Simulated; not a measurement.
**SiO2: interstitial B**

What does interstitial B do to the electrons of SiO2 (Ima2 host)? The defect is relaxed in a supercell and its densities are compared with the perfect crystal's.

Program: an electronic-structure code. Level of theory: DFT PBE, scalar-relativistic, plane waves, PAW. These are calculated values, not measurements.

**1. The structure to begin with**

It takes space group Ima2 (No. 46, orthorhombic). The conventional cell has a = 10.217 Å, b = 7.958 Å, c = 4.957 Å, α = 90.00°, β = 90.00°, γ = 90.00°. Around Si (site symmetry 1) lie 4 O at 1.61 to 1.62 Å. O (site symmetry 1) has 2 Si at 1.62 Å in its first shell of neighbours. O (site symmetry m) has 2 Si at 1.62 Å in its first shell of neighbours. O (site symmetry 2) is surrounded by 2 Si at 1.61 Å.

As a file:

```
CELL_PARAMETERS angstrom
10.21700 0.00000 0.00000
0.00000 7.95790 0.00000
0.00000 0.00000 9.91300
ATOMIC_POSITIONS crystal
Si 0.10183 0.35660 0.25000
Si 0.60183 0.85660 0.00000
Si 0.10183 0.35660 0.75000
Si 0.60183 0.85660 0.50000
Si 0.39817 0.14340 0.00000
Si 0.39817 0.14340 0.50000
Si 0.89817 0.64340 0.25000
Si 0.89817 0.64340 0.75000
Si 0.39817 0.35660 0.25000
Si 0.89817 0.85660 0.00000
Si 0.39817 0.35660 0.75000
Si 0.89817 0.85660 0.50000
Si 0.10183 0.14340 0.00000
Si 0.10183 0.14340 0.50000
Si 0.60183 0.64340 0.25000
Si 0.60183 0.64340 0.75000
O 0.07933 0.19059 0.34238
O 0.57933 0.69059 0.09238
O 0.07933 0.19059 0.84239
O 0.57933 0.69059 0.59239
O 0.42067 0.30941 0.09238
O 0.42067 0.30941 0.59239
O 0.92067 0.80941 0.34238
O 0.92067 0.80941 0.84239
O 0.42067 0.19059 0.34238
O 0.92067 0.69059 0.09238
O 0.42067 0.19059 0.84239
O 0.92067 0.69059 0.59239
O 0.07933 0.30941 0.09238
O 0.07933 0.30941 0.59239
O 0.57933 0.80941 0.34238
O 0.57933 0.80941 0.84239
O 0.25000 0.42453 0.27078
O 0.75000 0.92453 0.02079
O 0.25000 0.42453 0.77079
O 0.75000 0.92453 0.52079
O 0.25000 0.07547 0.02079
O 0.25000 0.07547 0.52079
O 0.75000 0.57547 0.27078
O 0.75000 0.57547 0.77079
O 0.50000 0.00000 0.04716
O 0.00000 0.50000 0.29716
O 0.50000 0.00000 0.54715
O 0.00000 0.50000 0.79715
O 0.00000 0.00000 0.04716
O 0.00000 0.00000 0.54715
O 0.50000 0.50000 0.29716
O 0.50000 0.50000 0.79715
```

The runs take a perfect supercell of 48 atoms; the defect goes to fractional position (0.667, 0.500, 0.500).

**2. The perfect supercell**

File input.yaml:

```yaml
crystal:
  lattice:
    - [10.217, 0.0, 0.0]
    - [0.0, 7.9579, 0.0]
    - [0.0, 0.0, 9.913]
  atoms:
    - { symbol: Si, position: [0.10183, 0.3566, 0.25] }
    - { symbol: Si, position: [0.60183, 0.8566, 0.0] }
    - { symbol: Si, position: [0.10183, 0.3566, 0.75] }
    - { symbol: Si, position: [0.60183, 0.8566, 0.5] }
    - { symbol: Si, position: [0.39817, 0.1434, 0.0] }
    - { symbol: Si, position: [0.39817, 0.1434, 0.5] }
    - { symbol: Si, position: [0.89817, 0.6434, 0.25] }
    - { symbol: Si, position: [0.89817, 0.6434, 0.75] }
    - { symbol: Si, position: [0.39817, 0.3566, 0.25] }
    - { symbol: Si, position: [0.89817, 0.8566, 0.0] }
    - { symbol: Si, position: [0.39817, 0.3566, 0.75] }
    - { symbol: Si, position: [0.89817, 0.8566, 0.5] }
    - { symbol: Si, position: [0.10183, 0.1434, 0.0] }
    - { symbol: Si, position: [0.10183, 0.1434, 0.5] }
    - { symbol: Si, position: [0.60183, 0.6434, 0.25] }
    - { symbol: Si, position: [0.60183, 0.6434, 0.75] }
    - { symbol: O, position: [0.07933, 0.19059, 0.342385] }
    - { symbol: O, position: [0.57933, 0.69059, 0.092385] }
    - { symbol: O, position: [0.07933, 0.19059, 0.842385] }
    - { symbol: O, position: [0.57933, 0.69059, 0.592385] }
    - { symbol: O, position: [0.42067, 0.30941, 0.092385] }
    - { symbol: O, position: [0.42067, 0.30941, 0.592385] }
    - { symbol: O, position: [0.92067, 0.80941, 0.342385] }
    - { symbol: O, position: [0.92067, 0.80941, 0.842385] }
    - { symbol: O, position: [0.42067, 0.19059, 0.342385] }
    - { symbol: O, position: [0.92067, 0.69059, 0.092385] }
    - { symbol: O, position: [0.42067, 0.19059, 0.842385] }
    - { symbol: O, position: [0.92067, 0.69059, 0.592385] }
    - { symbol: O, position: [0.07933, 0.30941, 0.092385] }
    - { symbol: O, position: [0.07933, 0.30941, 0.592385] }
    - { symbol: O, position: [0.57933, 0.80941, 0.342385] }
    - { symbol: O, position: [0.57933, 0.80941, 0.842385] }
    - { symbol: O, position: [0.25, 0.42453, 0.270785] }
    - { symbol: O, position: [0.75, 0.92453, 0.020785] }
    - { symbol: O, position: [0.25, 0.42453, 0.770785] }
    - { symbol: O, position: [0.75, 0.92453, 0.520785] }
    - { symbol: O, position: [0.25, 0.07547, 0.020785] }
    - { symbol: O, position: [0.25, 0.07547, 0.520785] }
    - { symbol: O, position: [0.75, 0.57547, 0.270785] }
    - { symbol: O, position: [0.75, 0.57547, 0.770785] }
    - { symbol: O, position: [0.5, 0.0, 0.047155] }
    - { symbol: O, position: [0.0, 0.5, 0.297155] }
    - { symbol: O, position: [0.5, 0.0, 0.547155] }
    - { symbol: O, position: [0.0, 0.5, 0.797155] }
    - { symbol: O, position: [0.0, 0.0, 0.047155] }
    - { symbol: O, position: [0.0, 0.0, 0.547155] }
    - { symbol: O, position: [0.5, 0.5, 0.297155] }
    - { symbol: O, position: [0.5, 0.5, 0.797155] }
basis:
  ecutwfc: 420
  fft_grid_basis: typed
kpoints:
  mp_grid: { grid: [1, 2, 1] }
hamiltonian:
  xc: pbe
  pseudopotentials: { kind: paw }
scf:
  occupations: { method: gaussian, width: 0.05 }
output:
  forces: true
  stress: false
  eigenvalues: true
  bader: false
  write_density: true
  volumetric_format: npy
```

The run is started by

```console
$ dft run input.yaml --threads 4 --pin off --max-ram 10240MiB --backend cpu --events-out ev --progress --plain --runs-dir out
```

Log, cut to the lines that bear on the results:

```text
Warning: RAYON_NUM_THREADS=4 ignored (pool sized by the plan → 4); use --threads N
[...]
Pseudopotentials: kind: paw
Pseudopotential: Si, paw, valence charge 4, recommended cutoff 420 eV (normal), Si.paw
Pseudopotential: O, paw, valence charge 6, recommended cutoff 420 eV (normal), O.paw
Functional definition: PBE
[...]
Crystal: 48 atoms, lattice volume = 805.985 Å³
Basis set: ecut = 420 eV, 15793 PW (Γ), exchange–correlation on 144×108×144 points (8 copies of the dense FFT grid, shifted against one another)
Bands: 176, of which v1, the nominal top of the filled ones, is band 128 counted from 1 (127 counted from 0)
Symmetry: 16 space group operations
Space group: Ima2 (ITA 46), of the structure as read, at distance tolerance 9.3e-5 Å
[...]
SCF iter   7: F=-28384.553147 eV  HF=-28384.553147 eV  |F-HF|=1.11e-9  |Δ(HF+E_count)|=   4.00e-8  Δρ=2.02e-6  dr2=2.17e-8  ethr=3.91e-11  ⟨swp⟩=13.5  Hψ=1402  notcnv=0
[...]
SCF converged after 7 iterations
Free energy (F): -28384.553147 eV
[...]
E sigma→0 (E₀):  -28384.553147 eV
Fermi energy:    2.811439 eV
[...]
--- Forces (eV/Å), atoms counted from 1 ---
  atom   1  Si    -0.16799239     0.12198603    -0.03144256
  atom   2  Si    -0.16799239     0.12198603    -0.03144256
  atom   3  Si    -0.16799239     0.12198603    -0.03144256
  atom   4  Si    -0.16799239     0.12198603    -0.03144256
  atom   5  Si     0.16799239    -0.12198603    -0.03144256
  atom   6  Si     0.16799239    -0.12198603    -0.03144256
  atom   7  Si     0.16799239    -0.12198603    -0.03144256
  atom   8  Si     0.16799239    -0.12198603    -0.03144256
[...]
--- Band table (eV) ---
[...]
```

Wall time 6.5 s (4 threads of Arm Neoverse V1, shared host); peak memory 1.6 GiB.

**3. Relaxing the defect cell**

Atoms within 3.2 Å of the site are nudged at random by about 0.03 Å, and the nearest get small starting moments, so that symmetry and spin can break.

Changes to input.yaml since step 2:

```diff
@@ -9,3 +9,3 @@
     - { symbol: Si, position: [0.10183, 0.3566, 0.75] }
-    - { symbol: Si, position: [0.60183, 0.8566, 0.5] }
+    - { symbol: Si, position: [0.6054149257, 0.8500196028, 0.4979096359] }
     - { symbol: Si, position: [0.39817, 0.1434, 0.0] }
@@ -20,4 +20,4 @@
     - { symbol: Si, position: [0.10183, 0.1434, 0.5] }
-    - { symbol: Si, position: [0.60183, 0.6434, 0.25] }
-    - { symbol: Si, position: [0.60183, 0.6434, 0.75] }
+    - { symbol: Si, position: [0.5996921484, 0.6415240194, 0.2522967913] }
+    - { symbol: Si, position: [0.6024846108, 0.6361579934, 0.7486636609] }
     - { symbol: O, position: [0.07933, 0.19059, 0.342385] }
@@ -25,5 +25,5 @@
     - { symbol: O, position: [0.07933, 0.19059, 0.842385] }
-    - { symbol: O, position: [0.57933, 0.69059, 0.592385] }
+    - { symbol: O, position: [0.5856453992, 0.6922883222, 0.5913944076], spin: 0.5 }
     - { symbol: O, position: [0.42067, 0.30941, 0.092385] }
-    - { symbol: O, position: [0.42067, 0.30941, 0.592385] }
+    - { symbol: O, position: [0.4212251524, 0.3075178195, 0.5952243566] }
     - { symbol: O, position: [0.92067, 0.80941, 0.342385] }
@@ -33,6 +33,6 @@
     - { symbol: O, position: [0.42067, 0.19059, 0.842385] }
-    - { symbol: O, position: [0.92067, 0.69059, 0.592385] }
+    - { symbol: O, position: [0.9221644197, 0.687709276, 0.5873379539] }
     - { symbol: O, position: [0.07933, 0.30941, 0.092385] }
     - { symbol: O, position: [0.07933, 0.30941, 0.592385] }
-    - { symbol: O, position: [0.57933, 0.80941, 0.342385] }
+    - { symbol: O, position: [0.5906376017, 0.8077962508, 0.3429337094] }
     - { symbol: O, position: [0.57933, 0.80941, 0.842385] }
@@ -44,4 +44,4 @@
     - { symbol: O, position: [0.25, 0.07547, 0.520785] }
-    - { symbol: O, position: [0.75, 0.57547, 0.270785] }
-    - { symbol: O, position: [0.75, 0.57547, 0.770785] }
+    - { symbol: O, position: [0.7528912073, 0.577018953, 0.2681880143], spin: 0.5 }
+    - { symbol: O, position: [0.7546653258, 0.5689690299, 0.7731869506] }
     - { symbol: O, position: [0.5, 0.0, 0.047155] }
@@ -52,4 +52,7 @@
     - { symbol: O, position: [0.0, 0.0, 0.547155] }
-    - { symbol: O, position: [0.5, 0.5, 0.297155] }
+    - { symbol: O, position: [0.4989116427, 0.5062381855, 0.2935085984], spin: 0.5 }
     - { symbol: O, position: [0.5, 0.5, 0.797155] }
+    - { symbol: B, position: [0.667834496, 0.4961587679, 0.5007785239], spin: 0.5 }
+magnetization:
+  spin_polarized: true
 basis:
@@ -67,5 +70,10 @@
   stress: false
-  eigenvalues: true
+  eigenvalues: false
   bader: false
-  write_density: true
+  write_density: false
   volumetric_format: npy
+  populations: true
+relax:
+  adjacent_minimum: "off"
+  max_steps: 30
+  f_tol: 0.05
```

The run is started by

```console
$ dft run input.yaml --threads 4 --pin off --max-ram 10240MiB --backend cpu --events-out ev --progress --plain --runs-dir out
```

Log:

```text
settings of this run that can trade accuracy for cost: output.eigenvalues: false. Do not mix this run's numbers with those of runs without the same settings; the input reference describes each key
Warning: RAYON_NUM_THREADS=4 ignored (pool sized by the plan → 4); use --threads N
Engine: dft, aarch64-unknown-linux-gnu
Pseudopotentials: kind: paw
Pseudopotential: Si, paw, valence charge 4, recommended cutoff 420 eV (normal), Si.paw
Pseudopotential: O, paw, valence charge 6, recommended cutoff 420 eV (normal), O.paw
Pseudopotential: B, paw, valence charge 3, recommended cutoff 420 eV (normal), B.paw
Functional definition: PBE
  parameter kappa = 0.804
  parameter beta = 0.06672455060314922
  exchange = pbe_x(kappa = kappa, mu = beta*pi^2/3)
  correlation = pbe_c(beta = beta)
Crystal: 49 atoms, lattice volume = 805.985 Å³
Basis set: ecut = 420 eV, 15793 PW (Γ), exchange–correlation on 144×108×144 points (8 copies of the dense FFT grid, shifted against one another)
Bands: 180, of which v1, the nominal top of the filled ones, is band 130 counted from 1 (129 counted from 0)
Symmetry: 1 space group operations
Space group: P1 (ITA 1), of the structure as read, at distance tolerance 9.3e-5 Å
Magnetic group: BNS 1.1 (UNI 1), of the structure as read, at distance tolerance 9.3e-5 Å
k-points: 2
Non-local potential: Si, projectors of the file, l = 0: 2, l = 1: 2, l = 2: 2
Non-local potential: O, projectors of the file, l = 0: 2, l = 1: 2, l = 2: 1
Non-local potential: B, projectors of the file, l = 0: 2, l = 1: 2, l = 2: 1
PAW form: soft (Blöchl's): semilocal exchange-correlation on the pseudo side does not see the compensation charge
PAW one-centre angular grid: Si, 110 points (default); XC on 64 Gauss nodes
PAW one-centre angular grid: O, 110 points (default); XC on 64 Gauss nodes
PAW one-centre angular grid: B, 110 points (default); XC on 64 Gauss nodes
Initial density: superposition of atomic densities (chi_scale 0.1, normalization cell, long waves kept (reshape's long-wave potential 0.25 eV rms))
Starting moments: Σ|m| = 2 μB on 4 of 49 sites
Initial wavefunctions: pseudopotential atomic-orbital guess
Functional: x = pbe(κ = 0.804, μ = 0.2195149727645171), c = pbe(β = 0.06672455060314922)
SCF iter   1: F=—  HF=-28559.914820 eV  |F-HF|=—  |Δ(HF+E_count)|=         —  Δρ=5.85e-2 (↑5.50e-2 ↓5.85e-2)  dr2=9.29e1  dr2_m=6.05e-1  M=1.000 μB ∫|m|=1.156 μB  β_m=0.30  ethr=3.10e-3  ⟨swp⟩=6.0  Hψ=3198  notcnv=0  defer=72
preconditioner: auto → Resta (q_TF=auto, 2.258 Å⁻¹)  ε∞=2.7  [insulator: Δε(μ)=0.414 eV  Ē_g=13.897 eV  σ=0.050 eV  W_gap=1.00  n_scr=156 (ndim 8)  ℏωp=18.3 eV  f_vac=0.233  D(μ)=0.00/eV (n_scr^D=0)  ε∞_Penn≈2.7]
spin=Collinear: Resta preconditioning applied to the charge; magnetization (m = ρ↑ − ρ↓) channel mixes plain (no charge-response kernel on spin).
SCF iter   2: F=—  HF=-28537.435947 eV  |F-HF|=—  |Δ(HF+E_count)|=    2.25e1  Δρ=2.67e-2 (↑2.53e-2 ↓2.67e-2)  dr2=1.94e1  dr2_m=3.23e-1  M=1.000 μB ∫|m|=1.124 μB  β_m=0.30  ethr=3.10e-3  ⟨swp⟩=2.8  Hψ=1378  notcnv=0  defer=178
SCF iter   3: F=—  HF=-28533.292295 eV  |F-HF|=—  |Δ(HF+E_count)|=    4.14e0  Δρ=1.49e-2 (↑1.49e-2 ↓1.41e-2)  dr2=2.96e0  dr2_m=1.70e-1  M=1.000 μB ∫|m|=1.128 μB  β_m=0.30  ethr=3.10e-3  ⟨swp⟩=2.2  Hψ=1182  notcnv=0  defer=182
SCF iter   4: F=—  HF=-28533.134306 eV  |F-HF|=—  |Δ(HF+E_count)|=   1.58e-1  Δρ=3.84e-3 (↑3.71e-3 ↓3.84e-3)  dr2=1.04e-1  dr2_m=8.76e-2  M=1.000 μB ∫|m|=1.091 μB  β_m=0.30  ethr=1.14e-3  ⟨swp⟩=3.8  Hψ=1170  notcnv=0  defer=182
SCF iter   5: F=—  HF=-28533.185675 eV  |F-HF|=—  |Δ(HF+E_count)|=   5.14e-2  Δρ=2.85e-3 (↑2.82e-3 ↓2.85e-3)  dr2=5.07e-2  dr2_m=4.90e-2  M=1.000 μB ∫|m|=1.080 μB  β_m=0.30  ethr=4.01e-5  ⟨swp⟩=2.0  Hψ=835  notcnv=0  defer=182
SCF iter   6: F=—  HF=-28533.224098 eV  |F-HF|=—  |Δ(HF+E_count)|=   3.84e-2  Δρ=2.02e-3 (↑2.02e-3 ↓1.98e-3)  dr2=5.63e-3  dr2_m=2.84e-2  M=1.000 μB ∫|m|=1.074 μB  β_m=0.30  ethr=1.96e-5  ⟨swp⟩=2.0  Hψ=947  notcnv=0  defer=182
[... 119 lines left out ...]
    - { symbol: O, position: [0.5928548623784674, 0.6465433169152001, 0.49772685536770195] }
    - { symbol: O, position: [0.41648395323778126, 0.25077058640168953, 0.0982330830295668] }
    - { symbol: O, position: [0.4419525212712875, 0.2602279949166347, 0.6092835359007143] }
    - { symbol: O, position: [0.9217952305892116, 0.8322287201333928, 0.3565536962838447] }
    - { symbol: O, position: [0.9250436983039253, 0.844844759583744, 0.8497594812900437] }
    - { symbol: O, position: [0.42351612168657804, 0.18164122701364205, 0.35349875363969824] }
    - { symbol: O, position: [0.9189261908273513, 0.7479078005308697, 0.10099847637683698] }
    - { symbol: O, position: [0.39276701055694846, 0.1430750377332215, 0.8480922934004947] }
    - { symbol: O, position: [0.8952394455563578, 0.7239467171182279, 0.6090807028401669] }
    - { symbol: O, position: [0.08985592408544127, 0.33817619660091486, 0.09746028486140414] }
    - { symbol: O, position: [0.0898508709544621, 0.33843615900996993, 0.5983777883692843] }
    - { symbol: O, position: [0.5821975275581767, 0.8156462543745362, 0.2928346838970379] }
    - { symbol: O, position: [0.5802793636513005, 0.751757048196897, 0.8252375605897584] }
    - { symbol: O, position: [0.26879587117720694, 0.43041027940809495, 0.2744573337236011] }
    - { symbol: O, position: [0.7201463908836808, 0.9379574325585142, 0.001991094922812827] }
    - { symbol: O, position: [0.28336602187405463, 0.4316476765815696, 0.7701468791693833] }
    - { symbol: O, position: [0.7255227486815325, 0.9397132343042627, 0.5056996111533348] }
    - { symbol: O, position: [0.21582656368185055, 0.05366027172290353, 0.03098875466436526] }
    - { symbol: O, position: [0.23396856476029118, 0.07763112340244936, 0.5243728524490392] }
    - { symbol: O, position: [0.7684568344323843, 0.5779581874049144, 0.27030264430903245] }
    - { symbol: O, position: [0.7928589435278869, 0.5548669771734078, 0.8244972874972489] }
    - { symbol: O, position: [0.4589292253446808, -0.07560129137621731, 0.028245003402405353] }
    - { symbol: O, position: [0.02807860728156476, 0.5498255548508685, 0.2891367430148741] }
    - { symbol: O, position: [0.466884152588889, -0.06059199822494656, 0.5219465602200384] }
    - { symbol: O, position: [0.05023235123746696, 0.5653344511251066, 0.7867115256701616] }
    - { symbol: O, position: [-0.04646426995301411, 0.0709518112604934, 0.03993784246893919] }
    - { symbol: O, position: [-0.02587412471575133, 0.04242809474778848, 0.5519025358082826] }
    - { symbol: O, position: [0.5232508468307148, 0.47146069652934913, 0.2702942028180858] }
    - { symbol: O, position: [0.540119807916649, 0.41552204235775786, 0.8314631425912703] }
    - { symbol: B, position: [0.6408242832204784, 0.5322940394199459, 0.5804098009413182] }
--- Löwdin populations: 49 sites ---
  site symbol       q [e]    m [muB]
     0     Si      2.1976     0.0000
     1     Si      2.2193     0.0027
     2     Si      2.2012     0.0000
     3     Si      2.2114     0.0214
     4     Si      2.2005     0.0002
     5     Si      2.2014     0.0018
     6     Si      2.1977     0.0002
     7     Si      2.2098     0.0014
     8     Si      2.1956     0.0002
     9     Si      2.2029     0.0001
    10     Si      2.2167     0.0017
    11     Si      2.1974     0.0006
    12     Si      2.2029     0.0000
    13     Si      2.1987     0.0003
    14     Si      2.2147     0.0007
    15     Si      2.4938     0.0543
    16      O      6.7902     0.0001
    17      O      6.7887     0.0006
    18      O      6.7925     0.0000
    19      O      6.4969     0.0508
    20      O      6.7912     0.0000
    21      O      6.7813     0.0038
    22      O      6.7942     0.0001
    23      O      6.7906    -0.0001
    24      O      6.7971     0.0003
    25      O      6.7934    -0.0000
    26      O      6.7951     0.0003
    27      O      6.7876     0.0005
    28      O      6.7940     0.0000
    29      O      6.7926     0.0002
    30      O      6.7819     0.0002
    31      O      6.7806     0.0182
    32      O      6.7899     0.0000
    33      O      6.7823     0.0004
    34      O      6.7848     0.0002
    35      O      6.7777     0.0005
    36      O      6.7836     0.0000
    37      O      6.7867     0.0003
    38      O      6.7831     0.0006
    39      O      6.7711     0.0034
    40      O      6.7738     0.0009
    41      O      6.7835     0.0001
    42      O      6.7705     0.0023
    43      O      6.7780     0.0001
    44      O      6.7790     0.0000
    45      O      6.7763     0.0002
    46      O      6.7783     0.0004
    47      O      6.7589     0.0033
    48      B      3.0204     0.8055
  spilling = 0.013948 (of n_electrons = 259.000000)
settings of this run that can trade accuracy for cost: output.eigenvalues: false. Do not mix this run's numbers with those of runs without the same settings; the input reference describes each key
```

It took 4 min on 4 threads of Arm Neoverse V1, shared host; peak memory 2.5 GiB.

```
step  energy from step 1 (eV)  largest force component (eV/Å)
   1                    0.000                           4.225
   2                   -0.540                           2.638
   3                   -0.883                           1.015
   4                   -1.012                           0.526
   5                   -1.081                           0.513
   6                   -1.109                           2.161
   7                   -1.236                           0.490
   8                   -1.469                           1.244
   9                   -1.784                           2.043
  10                   -2.096                           2.791
  11                   -2.267                           4.173
  12                   -2.741                           1.698
  13                   -2.954                           0.632
  14                   -3.048                           0.299
  15                   -3.058                           0.178
  16                   -3.061                           0.209
  17                   -3.060                           0.134
  18                   -3.063                           0.028
```

(Continued in part 2 of 3.)
